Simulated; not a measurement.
# LuInCo4 (F-43m): cell relaxations under several functionals, by script

A script is to give cell relaxations under several functionals; the system is LuInCo4 (F-43m).

All numbers are computed with an electronic-structure code through its Python package. The levels of theory stand in the script.

## 1. The structure

The structure is cubic, space group F-43m (No. 216). The conventional cell has a = 7.014 Å, b = 7.014 Å, c = 7.014 Å, α = 90.00°, β = 90.00°, γ = 90.00°. Lu (site symmetry -43m) is surrounded by 12 Co at 2.91 Å and 4 In at 3.04 Å. In (site symmetry -43m) has 12 Co at 2.91 Å and 4 Lu at 3.04 Å in its first shell of neighbours. Co (site symmetry 3m) is surrounded by 6 Co at 2.47 to 2.48 Å and 3 In at 2.91 Å and 3 Lu at 2.91 Å.

The script holds or builds the structure itself.

## 2. The code

The input, lattice_luinco4.py:

```python
"""Relaxed cell of LuInCo4 under several functionals."""

import warnings

import dft as az
import numpy as np
from pymatgen.core import Lattice, Structure
from pymatgen.io.ase import AseAtomsAdaptor

def edges_and_angles(cell):
    cell = np.asarray(cell)
    a, b, c = np.linalg.norm(cell, axis=1)
    cosines = cell[1] @ cell[2] / (b * c), cell[0] @ cell[2] / (a * c), cell[0] @ cell[1] / (a * b)
    return (a, b, c, *np.degrees(np.arccos(cosines)))


def main() -> None:
    warnings.simplefilter("ignore", az.DeckWarning)

    pmg_structure = Structure(
        Lattice([(0.0, 3.506846, 3.506846), (3.506846, 0.0, 3.506846), (3.506846, 3.506846, 0.0)]),
        ["Lu", "In", "Co", "Co", "Co", "Co"],
        [
            (0.75, 0.75, 0.75),
            (0.0, 0.0, 0.0),
            (0.374762, 0.875714, 0.374762),
            (0.374762, 0.374762, 0.374762),
            (0.875714, 0.374762, 0.374762),
            (0.374762, 0.374762, 0.875714),
        ],
    )
    xtal = az.Crystal.from_ase(AseAtomsAdaptor.get_atoms(pmg_structure)).moments(Co=2.5)

    setup = (
        xtal.calculation()
        .kpoints(mesh=(7, 7, 7))
        .occupations("gaussian", width=0.1)
        .spin("collinear")
        .relax(cell=True)
    )

    levels = [("blyp", "d3bj"), ("r2scan", "d4"), ("lda", "none")]
    print("level            a       b       c    alpha   beta  gamma  V/atom  steps")
    for name, dispersion in levels:
        seen = []
        run = setup.functional(name, dispersion=dispersion).session().plan()
        result = run.execute(on_event=lambda e: seen.append(e) if e["event"] == "relax_step" else None)
        cell = result.lattice.cell_ang
        label = name if dispersion == "none" else f"{name}+{dispersion}"
        print("{:13s} {:7.4f} {:7.4f} {:7.4f} {:6.2f} {:6.2f} {:6.2f}".format(label, *edges_and_angles(cell)), f"{abs(np.linalg.det(cell)) / len(result.lattice.sites):7.3f} {len(seen):5d}")


if __name__ == "__main__":
    main()
```

## 3. The input behind the calls

The engine receives this input (first run):

```yaml
crystal:
  lattice:
    - [0.0, 3.506846, 3.506846]
    - [3.506846, 0.0, 3.506846]
    - [3.506846, 3.506846, 0.0]
  atoms:
    - { symbol: Lu, position: [0.75, 0.75, 0.75] }
    - { symbol: In, position: [0.0, 0.0, 0.0] }
    - { symbol: Co, position: [0.374762, 0.875714, 0.374762] }
    - { symbol: Co, position: [0.374762, 0.374762, 0.374762] }
    - { symbol: Co, position: [0.875714, 0.374762, 0.374762] }
    - { symbol: Co, position: [0.374762, 0.374762, 0.875714] }
kpoints:
  mp_grid:
    grid: [7, 7, 7]
hamiltonian:
  xc: blyp
  dispersion: d3bj
magnetization:
  spin_polarized: true
  per_species:
    Co: 2.5
scf:
  occupations:
    method: gaussian
    width: 0.1
relax:
  cell: {}
```

## 4. The run

Command:

```bash
> python lattice_luinco4.py
```

Log:

```text
level            a       b       c    alpha   beta  gamma  V/atom  steps
blyp+d3bj      4.8866  4.8866  4.8866  60.00  60.00  60.00  13.752     4
r2scan+d4      4.9493  4.9493  4.9493  60.00  60.00  60.00  14.288     4
lda            4.8022  4.8022  4.8022  60.00  60.00  60.00  13.051     7
```

Wall time 6.2 min (1 thread of AMD EPYC 9R14 (Zen 4), shared host); peak memory 0.94 GiB.

## 5. Inputs of later runs

The engine's inputs for the other runs:

Run 2, against run 1:

```diff
@@ -17,2 +17,2 @@
-  xc: blyp
-  dispersion: d3bj
+  xc: r2scan
+  dispersion: d4
```

Run 3, against run 1:

```diff
@@ -17,2 +17,2 @@
-  xc: blyp
-  dispersion: d3bj
+  xc: lda
+  dispersion: none
```

## 6. What each run gave

From the records of these 3 runs:

| run | functional | dispersion | energy (eV/atom) | final volume (Å³/atom) | pressure (GPa) | moment (μB/cell) | SCF cycles in all | CPU time (s) |
| --- | --- | --- | --- | --- | --- | --- | --- | --- |
| 1 | blyp | d3bj | -6818.9256 | 13.75 | -0.03 | 4.07 | 50 | 83 |
| 2 | r2scan | d4 | -6813.9025 | 14.29 | 0.03 | 6.81 | 56 | 160 |
| 3 | lda | none | -6700.4265 | 13.05 | 0.00 | 3.68 | 75 | 130 |

Energies are free energies F = E - TS of the smeared occupations. Totals hang on method, basis and potentials, so only like runs compare.

## 7. Path of the relaxation of run 1

The steps of the relaxation:

```csv
step,energy from step 1 (eV/cell),largest force component (eV/Å),pressure (GPa),volume (Å³)
1,0.0000,0.0399,-5.83,86.25
2,-0.0723,0.0082,-0.38,82.74
3,-0.0728,0.0030,0.02,82.51
4,-0.0704,0.0030,-0.03,82.51
```

Step 1 is the start. Step 4 repeats the geometry before it on a plane-wave basis chosen anew for that cell, so its energy need not be comparable with the rows above.

Lengths and angles in the start's conventional setting:

|  | before | after | change |
| --- | --- | --- | --- |
| a (Å) | 7.014 | 6.911 | -1.5 % |
| b (Å) | 7.014 | 6.911 | -1.5 % |
| c (Å) | 7.014 | 6.911 | -1.5 % |
| volume (Å³/atom) | 14.38 | 13.75 | -4.3 % |
| shortest distance (Å) | 2.475 | 2.442 | -1.3 % |
| space group (0.01 Å) | F-43m | F-43m | same |

Forces and stress were held to the start's 24 operations: a distortion of lower symmetry was not tested.

## 8. Path of the relaxation of run 3

Step by step:

| step | E - E(step 1) (eV/cell) | largest force component (eV/Å) | pressure (GPa) | volume (Å³) |
| --- | --- | --- | --- | --- |
| 1 | 0.0000 | 0.0237 | -13.45 | 86.25 |
| 2 | -0.3750 | 0.0537 | 0.14 | 78.30 |
| 3 | -0.3755 | 0.0271 | -0.02 | 78.37 |
| 4 | -0.3758 | 0.0001 | 0.00 | 78.36 |
| 5 | -0.3705 | 0.0000 | -0.12 | 78.36 |
| 6 | -0.3705 | 0.0000 | 0.00 | 78.31 |
| 7 | -0.3705 | 0.0000 | 0.00 | 78.31 |

Step 1 is the start. Steps 5, 7 each repeat the geometry before them on a plane-wave basis chosen anew, so the energy can jump there without any move.

Lengths and angles in the start's conventional setting:

|  | before | after | change |
| --- | --- | --- | --- |
| a (Å) | 7.014 | 6.791 | -3.2 % |
| b (Å) | 7.014 | 6.791 | -3.2 % |
| c (Å) | 7.014 | 6.791 | -3.2 % |
| volume (Å³/atom) | 14.38 | 13.05 | -9.2 % |
| shortest distance (Å) | 2.475 | 2.390 | -3.4 % |
| space group (0.01 Å) | F-43m | F-43m | same |

Forces and stress were held to the start's 24 operations: a distortion of lower symmetry was not tested.

## 9. Outcome

| quantity | value |
| --- | --- |
| runs compared | 3 |
| relaxed volume | 13.05 (lda) to 14.29 Å³/atom (r2scan d4) |

From smallest to largest: LDA (13.05 Å³ an atom, -9.2 % against the start), BLYP+D3BJ (13.75 Å³ an atom, -4.3 % against the start) and r2SCAN+D4 (14.29 Å³ an atom, -0.6 % against the start). The spread is 9.5 % in volume. In run 1, over 2 moves the cell shrank by 4.3 % in volume, and the space group stayed F-43m. In run 3, over 4 moves the cell shrank by 9.2 % in volume, and the space group stayed F-43m. BLYP and dispersion corrections can be off by several per cent in the lattices of metals, and by several GPa in the pressure at a fixed cell. The mesh is modest for a metal, so energies can be off by several to tens of meV an atom and pressures by half a GPa or more; differences at equal mesh fare better. Edges and angles that the script prints are those of the cell as typed, here a primitive one. r2SCAN tends to overestimate the moments of itinerant magnets. This cell is a computed structure, which may not be the phase found in nature.
